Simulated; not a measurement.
# In3GaN4: interstitial F

What does interstitial F do to the electrons of In3GaN4 (P3m1 host)? The defect is relaxed in a supercell and its densities are compared with the perfect crystal's.

Method: DFT PBE, scalar-relativistic, plane waves, PAW.

## Step 1: The starting structure

The structure is trigonal, space group P3m1 (No. 156). Conventional cell: a = 3.493 Å, b = 3.493 Å, c = 11.355 Å, α = 90.00°, β = 90.00°, γ = 120.00°. In (site symmetry 3m) has 4 N at 2.15 to 2.17 Å in its first shell of neighbours. In (site symmetry 3m) has 4 N at 2.15 to 2.18 Å in its first shell of neighbours. In (site symmetry 3m) has 4 N at 2.16 to 2.20 Å in its first shell of neighbours. Ga (site symmetry 3m) is surrounded by 4 N at 1.95 to 2.09 Å. N (site symmetry 3m) is surrounded by 1 Ga at 1.95 Å and 3 In at 2.15 Å. N (site symmetry 3m) has 4 In at 2.16 to 2.17 Å in its first shell of neighbours. N (site symmetry 3m) is surrounded by 3 Ga at 2.09 Å and 1 In at 2.20 Å. N (site symmetry 3m) has 4 In at 2.15 to 2.18 Å in its first shell of neighbours.

Coordinates:

```
CELL_PARAMETERS angstrom
6.98576 0.00000 0.00000
-3.49288 6.04985 0.00000
0.00000 0.00000 11.35486
ATOMIC_POSITIONS crystal
In 0.00000 0.00000 0.74955
In 0.00000 0.50000 0.74955
In 0.50000 0.00000 0.74955
In 0.50000 0.50000 0.74955
In 0.16667 0.33333 0.00844
In 0.16667 0.83333 0.00844
In 0.66667 0.33333 0.00844
In 0.66667 0.83333 0.00844
In 0.16667 0.33333 0.49052
In 0.16667 0.83333 0.49052
In 0.66667 0.33333 0.49052
In 0.66667 0.83333 0.49052
Ga 0.00000 0.00000 0.24674
Ga 0.00000 0.50000 0.24674
Ga 0.50000 0.00000 0.24674
Ga 0.50000 0.50000 0.24674
N 0.00000 0.00000 0.07472
N 0.00000 0.50000 0.07472
N 0.50000 0.00000 0.07472
N 0.50000 0.50000 0.07472
N 0.00000 0.00000 0.55810
N 0.00000 0.50000 0.55810
N 0.50000 0.00000 0.55810
N 0.50000 0.50000 0.55810
N 0.16667 0.33333 0.29641
N 0.16667 0.83333 0.29641
N 0.66667 0.33333 0.29641
N 0.66667 0.83333 0.29641
N 0.16667 0.33333 0.81631
N 0.16667 0.83333 0.81631
N 0.66667 0.33333 0.81631
N 0.66667 0.83333 0.81631
```

The runs take a perfect supercell of 32 atoms; the defect goes to fractional position (0.250, 0.667, 0.833).

## Step 2: The perfect supercell

File input.yaml:

```yaml
crystal:
  lattice:
    - [6.98576, 0.0, 0.0]
    - [-3.49288, 6.049846, 0.0]
    - [0.0, 0.0, 11.354861]
  atoms:
    - { symbol: In, position: [0.0, 0.0, 0.749555] }
    - { symbol: In, position: [0.0, 0.5, 0.749555] }
    - { symbol: In, position: [0.5, 0.0, 0.749555] }
    - { symbol: In, position: [0.5, 0.5, 0.749555] }
    - { symbol: In, position: [0.166667, 0.333333, 0.00844] }
    - { symbol: In, position: [0.166667, 0.833333, 0.00844] }
    - { symbol: In, position: [0.666667, 0.333333, 0.00844] }
    - { symbol: In, position: [0.666667, 0.833333, 0.00844] }
    - { symbol: In, position: [0.166667, 0.333333, 0.490524] }
    - { symbol: In, position: [0.166667, 0.833333, 0.490524] }
    - { symbol: In, position: [0.666667, 0.333333, 0.490524] }
    - { symbol: In, position: [0.666667, 0.833333, 0.490524] }
    - { symbol: Ga, position: [0.0, 0.0, 0.246741] }
    - { symbol: Ga, position: [0.0, 0.5, 0.246741] }
    - { symbol: Ga, position: [0.5, 0.0, 0.246741] }
    - { symbol: Ga, position: [0.5, 0.5, 0.246741] }
    - { symbol: "N", position: [0.0, 0.0, 0.074718] }
    - { symbol: "N", position: [0.0, 0.5, 0.074718] }
    - { symbol: "N", position: [0.5, 0.0, 0.074718] }
    - { symbol: "N", position: [0.5, 0.5, 0.074718] }
    - { symbol: "N", position: [0.0, 0.0, 0.5581] }
    - { symbol: "N", position: [0.0, 0.5, 0.5581] }
    - { symbol: "N", position: [0.5, 0.0, 0.5581] }
    - { symbol: "N", position: [0.5, 0.5, 0.5581] }
    - { symbol: "N", position: [0.166667, 0.333333, 0.296412] }
    - { symbol: "N", position: [0.166667, 0.833333, 0.296412] }
    - { symbol: "N", position: [0.666667, 0.333333, 0.296412] }
    - { symbol: "N", position: [0.666667, 0.833333, 0.296412] }
    - { symbol: "N", position: [0.166667, 0.333333, 0.816308] }
    - { symbol: "N", position: [0.166667, 0.833333, 0.816308] }
    - { symbol: "N", position: [0.666667, 0.333333, 0.816308] }
    - { symbol: "N", position: [0.666667, 0.833333, 0.816308] }
basis:
  ecutwfc: 420
  fft_grid_basis: typed
kpoints:
  mp_grid: { grid: [3, 3, 1] }
hamiltonian:
  xc: pbe
  pseudopotentials: { kind: paw }
scf:
  occupations: { method: gaussian, width: 0.05 }
output:
  forces: true
  stress: false
  eigenvalues: true
  bader: false
  write_density: true
  volumetric_format: npy
```

Started as:

```sh
$ dft run input.yaml --threads 4 --pin off --max-ram 10240MiB --backend cpu --events-out ev --progress --plain --runs-dir out
```

Log, cut to the lines that bear on the results:

```text
Warning: the atoms were moved onto the symmetric positions of the space group found under crystal.symmetry.tolerance 1.0e-5 (fractional; no operation is sought that the atoms, as they stand in a round, miss by more than twice it, and no atom is moved by as much as it), and the run uses [...]
Warning: RAYON_NUM_THREADS=4 ignored (pool sized by the plan → 4); use --threads N
[...]
Pseudopotentials: kind: paw
Pseudopotential: In, paw, valence charge 13, recommended cutoff 420 eV (normal), In.paw
Pseudopotential: Ga, paw, valence charge 13, recommended cutoff 420 eV (normal), Ga.paw
Pseudopotential: N, paw, valence charge 5, recommended cutoff 420 eV (normal), N.paw
Functional definition: PBE
[...]
Crystal: 32 atoms, lattice volume = 479.888 Å³
[...]
SCF iter   1: F=—  HF=-88449.330243 eV  |F-HF|=—  |Δ(HF+E_count)|=         —  Δρ=3.18e-3  dr2=1.04e-1  ethr=1.77e-3  ⟨swp⟩=6.0  Hψ=1927  notcnv=0
[...]
SCF iter   8: F=-88449.317495 eV  HF=-88449.317495 eV  |F-HF|=1.23e-8  |Δ(HF+E_count)|=   3.76e-8  Δρ=2.24e-6  dr2=3.01e-8  ethr=3.47e-11  ⟨swp⟩=10.0  Hψ=1862  notcnv=0
[...]
SCF converged after 8 iterations
Free energy (F): -88449.317495 eV
[...]
E sigma→0 (E₀):  -88449.314333 eV
Entropy (-TS):   -0.006323 eV (-0.198 meV/atom)
Fermi energy:    9.077525 eV
[...]
--- Forces (eV/Å), atoms counted from 1 ---
  atom   1  In    -0.00000000     0.00000000    -0.03043523
  atom   2  In    -0.00000000     0.00000000    -0.03043523
  atom   3  In    -0.00000000     0.00000000    -0.03043523
  atom   4  In     0.00000000     0.00000000    -0.03043523
  atom   5  In     0.00000000    -0.00000000     0.02681763
  atom   6  In     0.00000000    -0.00000000     0.02681763
  atom   7  In    -0.00000000    -0.00000000     0.02681763
  atom   8  In    -0.00000000    -0.00000000     0.02681763
[...]
--- Band table (eV) ---
[...]
```

Wall time 8.4 s (4 threads of Intel Xeon Platinum 8375C at 2.90GHz (Ice Lake), shared host); peak memory 1.4 GiB.

(Continued in part 2 of 4.)
